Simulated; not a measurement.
# GeAsH2+ (singlet): correlated methods under varied settings

What do other methods and options give for GeAsH2+ (singlet) at this geometry, and how long do they take?

Program: an electronic-structure code, Gaussian basis. Level of theory: the settings change from run to run. These are calculated values, not measurements.

23 further runs of the same task are left out: 9 that didn't finish, 14 set aside as unsound or not needed. Runs told in other sessions of the task aren't counted.

**1. The geometry**

The geometry is a PBE0/def2-TZVP stationary point (not a proven minimum) of the parent state, kept for this charge and spin. No spin-orbit coupling is included. The filled d shell of Ge, As may be among the frozen orbitals whatever the setting's name suggests.

4 atoms, charge 1, spin multiplicity 1.

Atoms are counted from 1 here; the program's logs count them from 0.

Bond lengths: Ge1–As2 2.468 Å, Ge1–H3 1.598 Å, As2–H4 1.531 Å. Angles: As2–Ge1–H3 89.5°, Ge1–As2–H4 93.3°.

Geometry (Å):

```xyz
4
AsGeH2
Ge    0.0000   -0.0515    1.2523
As    0.0000    0.0490   -1.2133
H     0.0000    1.5453    1.3047
H     0.0000   -1.4745   -1.3648
```

**2. NEVPT2(2,3)/cc-pVDZ**

The input, in.yaml:

```yaml
crystal:
  periodic: [false, false, false]
  atoms:
    - {symbol: Ge, position_ang: [0.000000, -0.051545, 1.252285]}
    - {symbol: As, position_ang: [0.000000, 0.049023, -1.213340]}
    - {symbol: H, position_ang: [0.000000, 1.545262, 1.304675]}
    - {symbol: H, position_ang: [0.000000, -1.474451, -1.364821]}
basis:
  gaussian: {orbitals: cc-pVDZ, fitting: {mean_field: def2-universal-jkfit}}
total_charge: 1
hamiltonian: {pseudopotentials: {relativity: scalar}}
correlation: {method: sc_nevpt2, electrons: outside_noble_gas, active_space: {window: {electrons: 2, orbitals: 3}, states: [{multiplicity: 1, weights: [0.5, 0.5, 1]}], root: 1}}
scf: {lower_state_search: light}
```

On the command line:

```
$ dft run in.yaml --threads 1 --pin off --events-out ev --progress --plain --max-ram 2393MiB
```

Log:

```text
Functional definition: HF
  name "HF"
  cite "Fock, Z. Phys. 61, 126 (1930) doi:10.1007/BF01340294"
  parent pbe
  exchange = exact_x
  correlation = 0
568 factors; integrals over basis functions are off by at most 4.2e-1 eV
mean field evaluation 1: about -118279.7392 eV, gradient 2.0e1 eV
mean field evaluation 2: about -118280.3143 eV, gradient 2.0e1 eV
mean field evaluation 4: about -118282.0665 eV, gradient 1.3e0 eV
mean field evaluation 8: about -118282.1502 eV, gradient 1.9e-3 eV
mean field evaluation 16: about -118283.3101 eV, gradient 1.4e-3 eV
mean field evaluation 32: about -118283.1772 eV, gradient 1.7e0 eV
mean field -118283.31013671 eV, -4346.8314722170 hartree, gradient 2.4e-6 eV, S^2 0.000000; 8 other end points of the search recorded, 0 dependent functions left out; unrestricted orbitals would lower it
reference -118283.31013671 eV, -4346.8314722170 hartree; 33, 33 occupied and 31, 31 virtual orbitals, 568 factors
state -118283.41010455 eV, -4346.8351459674 hartree
state -118283.27406332 eV, -4346.8301465441 hartree
state -118282.56938344 eV, -4346.8042500364 hartree
state -118283.41010455 eV, -4346.8351459674 hartree; corrected -118288.02558896 eV, -4347.0047618907 hartree
state -118283.27406332 eV, -4346.8301465441 hartree; corrected -118287.59689369 eV, -4346.9890076303 hartree
state -118282.56938344 eV, -4346.8042500364 hartree; corrected -118287.11713936 eV, -4346.9713769837 hartree
Total energy: -118287.59689369 eV, -4346.9890076303 hartree
Relativity: scalar
```

It took 7.5 s on 1 thread of Arm Neoverse V1, shared host.


**3. NEVPT2(18,10)/STO-3G**

The input, in.yaml:

```yaml
crystal:
  periodic: [false, false, false]
  atoms:
    - {symbol: Ge, position_ang: [0.000000, -0.051545, 1.252285]}
    - {symbol: As, position_ang: [0.000000, 0.049023, -1.213340]}
    - {symbol: H, position_ang: [0.000000, 1.545262, 1.304675]}
    - {symbol: H, position_ang: [0.000000, -1.474451, -1.364821]}
basis:
  gaussian: {orbitals: STO-3G}
total_charge: 1
hamiltonian: {pseudopotentials: {relativity: none}}
correlation: {method: sc_nevpt2, electrons: valence, active_space: {window: {electrons: 18, orbitals: 10}}}
```

Launched as before.

Log, cut to the lines that bear on the results:

```text
Functional definition: HF
  name "HF"
  cite "Fock, Z. Phys. 61, 126 (1930) doi:10.1007/BF01340294"
  parent pbe
[...]
377 factors; integrals over basis functions are off by at most 5.7e-5 eV
[...]
mean field -115972.23389556 eV, -4261.9009868584 hartree, gradient 2.8e-6 eV, S^2 0.000000; 8 other end points of the search recorded, 0 dependent functions left out; unrestricted orbitals would lower it
reference -115972.23389556 eV, -4261.9009868584 hartree; 33, 33 occupied and 5, 5 virtual orbitals, 377 factors
state -115972.98282384 eV, -4261.9285094651 hartree
state -115972.98282384 eV, -4261.9285094651 hartree; corrected -115974.20751664 eV, -4261.9735160954 hartree
state -115972.65312222 eV, -4261.9163931539 hartree
state -115972.65312222 eV, -4261.9163931539 hartree; corrected -115973.57301945 eV, -4261.9501987538 hartree
state -115972.98282384 eV, -4261.9285094651 hartree; corrected -115974.20751664 eV, -4261.9735160954 hartree
the orbitals are reached from a further start. From the first start the search ends at -115972.65309496 eV, -4261.9163921523 hartree
WARN: 8 active orbitals are nearly empty or full. The corrections depend on them more than the energy does, and are more stable in an active space without them
Total energy: -115974.20751664 eV, -4261.9735160954 hartree
```

Run time: 12 s. Hardware: 1 thread of Arm Neoverse V1, shared host.

From the report: 50 determinants; active occupations 2.00, 2.00, 2.00, 2.00, 2.00, 2.00, 2.00, 2.00, 1.00, 1.00. 

**4. BCCD(T) on RHF/cc-pVDZ**

The input, in.yaml:

```yaml
crystal:
  periodic: [false, false, false]
  atoms:
    - {symbol: Ge, position_ang: [0.000000, -0.051545, 1.252285]}
    - {symbol: As, position_ang: [0.000000, 0.049023, -1.213340]}
    - {symbol: H, position_ang: [0.000000, 1.545262, 1.304675]}
    - {symbol: H, position_ang: [0.000000, -1.474451, -1.364821]}
basis:
  gaussian: {orbitals: cc-pVDZ}
total_charge: 1
magnetization: {spin_polarized: false}
correlation: {method: bccd_t, electrons: outside_noble_gas, diis_vectors: 4}
output: {forces: true}
```

Same command.

Log, cut to the lines that bear on the results:

```text
Functional definition: HF
  name "HF"
  cite "Fock, Z. Phys. 61, 126 (1930) doi:10.1007/BF01340294"
  parent pbe
[...]
745 factors; integrals over basis functions are off by at most 1.3e-3 eV
[...]
mean field -117289.50039932 eV, -4310.3096379962 hartree, gradient 1.7e-6 eV, S^2 0.000000; 8 other end points of the search recorded, 0 dependent functions left out; unrestricted orbitals would lower it
determinant -117289.50039932 eV, -4310.3096379962 hartree, with singles and doubles -117294.78184688 eV, -4310.5037276140 hartree
determinant -117288.39886223 eV, -4310.2691572548 hartree, with singles and doubles -117294.45089795 eV, -4310.4915654653 hartree
determinant -117289.50039932 eV, -4310.3096379962 hartree, with singles and doubles -117294.78500576 eV, -4310.5038437007 hartree
[...]
28 core orbitals not correlated: weight in the atoms' cores, before any rotation towards them, 1.000 or more for the frozen orbitals, at most 0.000 for the correlated occupied ones
reference -117289.50039932 eV, -4310.3096379962 hartree; 5, 5 occupied and 31, 31 virtual orbitals, 745 factors
second order -4.10386401 eV of doubles, -0.00000000 eV of singles
cycle   1  -5.28137565 eV  change    3.2e-3 eV  update   2.0e-3
[...]
cycle  14  -5.28043276 eV  change    7.0e-8 eV  update   2.1e-7
perturbative correction -0.14675855 eV, -0.0053932771 hartree
[...]
Total energy: -117294.92759063 eV, -4310.5090835982 hartree
Atom 0 at     0.000000    -0.051545     1.252285 Å, force     0.000000     0.056048     2.472804 eV/Å
Atom 1 at     0.000000     0.049023    -1.213340 Å, force     0.000000     0.097620    -2.297027 eV/Å
Atom 2 at     0.000000     1.545262     1.304675 Å, force    -0.000000    -0.128697    -0.066626 eV/Å
Atom 3 at     0.000000    -1.474451    -1.364821 Å, force    -0.000000    -0.024970    -0.109151 eV/Å
Dipole moment:    -0.000000    -0.091546    -0.273324 e Å
```

Wall time 12 s (1 thread of Arm Neoverse V1, shared host).

From the report: correlation -5.4272 eV; largest double amplitude 0.10.

**5. CASSCF(2,7)/cc-pVDZ**

in.yaml, as its differences from that of step 4:

```diff
@@ -10,4 +10,4 @@
 total_charge: 1
-magnetization: {spin_polarized: false}
-correlation: {method: bccd_t, electrons: outside_noble_gas, diis_vectors: 4}
+correlation: {active_space: {window: {electrons: 2, orbitals: 7}}}
+scf: {lower_state_search: off}
 output: {forces: true}
```

Launched as before.

Log, cut to the lines that bear on the results:

```text
Functional definition: HF
  name "HF"
  cite "Fock, Z. Phys. 61, 126 (1930) doi:10.1007/BF01340294"
  parent pbe
[...]
745 factors; integrals over basis functions are off by at most 1.3e-3 eV
[...]
mean field -117288.39886223 eV, -4310.2691572548 hartree, gradient 4.0e-6 eV, S^2 0.000000; 0 other end points of the search recorded, 0 dependent functions left out
reference -117288.39886223 eV, -4310.2691572548 hartree; 33, 33 occupied and 31, 31 virtual orbitals, 745 factors
state -117290.14452673 eV, -4310.3333092419 hartree
[...]
WARN: the results are in doubt because the forces break the atoms' symmetry
Total energy: -117290.14452673 eV, -4310.3333092419 hartree
Atom 0 at     0.000000    -0.051545     1.252285 Å, force     0.085300     1.677404    -0.885634 eV/Å
Atom 1 at     0.000000     0.049023    -1.213340 Å, force     0.096997    -1.344706     0.208185 eV/Å
Atom 2 at     0.000000     1.545262     1.304675 Å, force    -0.089130    -0.739061     1.045243 eV/Å
Atom 3 at     0.000000    -1.474451    -1.364821 Å, force    -0.093167     0.406363    -0.367794 eV/Å
Dipole moment:    -0.030304    -0.157640     0.425623 e Å
In doubt: the forces break the atoms' symmetry
Checks for a lower state left out: stability, starts, cluster_reference, orbital_swaps, neighbouring_geometries, increment
```

Run time: 13 s. Hardware: 1 thread of Arm Neoverse V1, shared host.

From the report: 49 determinants; active occupations 1.11, 0.88, 0.01, 0.00, 0.00, 0.00, 0.00. The program marks this result as in doubt; its last lines say why.

**6. CCSDT(Q) on RHF/cc-pVDZ**

in.yaml, as its differences from that of step 5:

```diff
@@ -10,4 +10,4 @@
 total_charge: 1
-correlation: {active_space: {window: {electrons: 2, orbitals: 7}}}
-scf: {lower_state_search: off}
-output: {forces: true}
+magnetization: {spin_polarized: false}
+correlation: {method: ccsdt_q, electrons: outside_noble_gas}
+scf: {lower_state_search: light}
```

The command is unchanged.

Log, cut to the lines that bear on the results:

```text
Functional definition: HF
  name "HF"
  cite "Fock, Z. Phys. 61, 126 (1930) doi:10.1007/BF01340294"
  parent pbe
[...]
1288 factors; integrals over basis functions are off by at most 1.8e-7 eV
[...]
mean field -117289.50049918 eV, -4310.3096416659 hartree, gradient 1.8e-6 eV, S^2 0.000000; 8 other end points of the search recorded, 0 dependent functions left out; unrestricted orbitals would lower it
determinant -117289.50049918 eV, -4310.3096416659 hartree, with singles and doubles -117294.78196090 eV, -4310.5037318042 hartree
determinant -117288.39896867 eV, -4310.2691611664 hartree, with singles and doubles -117294.45100979 eV, -4310.4915695752 hartree
determinant -117289.50049918 eV, -4310.3096416659 hartree, with singles and doubles -117294.78512029 eV, -4310.5038479098 hartree
determinant -117288.39896867 eV, -4310.2691611664 hartree, with singles and doubles -117294.46575343 eV, -4310.4921113940 hartree
[...]
28 core orbitals not correlated: weight in the atoms' cores, before any rotation towards them, 1.000 or more for the frozen orbitals, at most 0.000 for the correlated occupied ones
reference -117289.50049918 eV, -4310.3096416659 hartree; 5, 5 occupied and 31, 31 virtual orbitals, 1288 factors
second order -4.10390199 eV of doubles, -0.00000000 eV of singles
cycle   1  -4.89133815 eV  change   -7.9e-1 eV  update   8.7e-2
[...]
cycle  40  -5.54610802 eV  change   -1.0e-7 eV  update   2.1e-7
perturbative correction -0.02640248 eV, -0.0009702732 hartree
WARN: these amplitudes may be one of several solutions (largest doubles amplitude 0.56, level shift 0.00 eV)
Total energy: -117295.07300967 eV, -4310.5144276494 hartree
```

Run time: 21 s. Hardware: 1 thread of Arm Neoverse V1, shared host.

From the report: correlation -5.5725 eV; T1 0.013; largest double amplitude 0.56. The report flags that the cluster equations may have other roots.

(Part 1 of 2 ends here.)
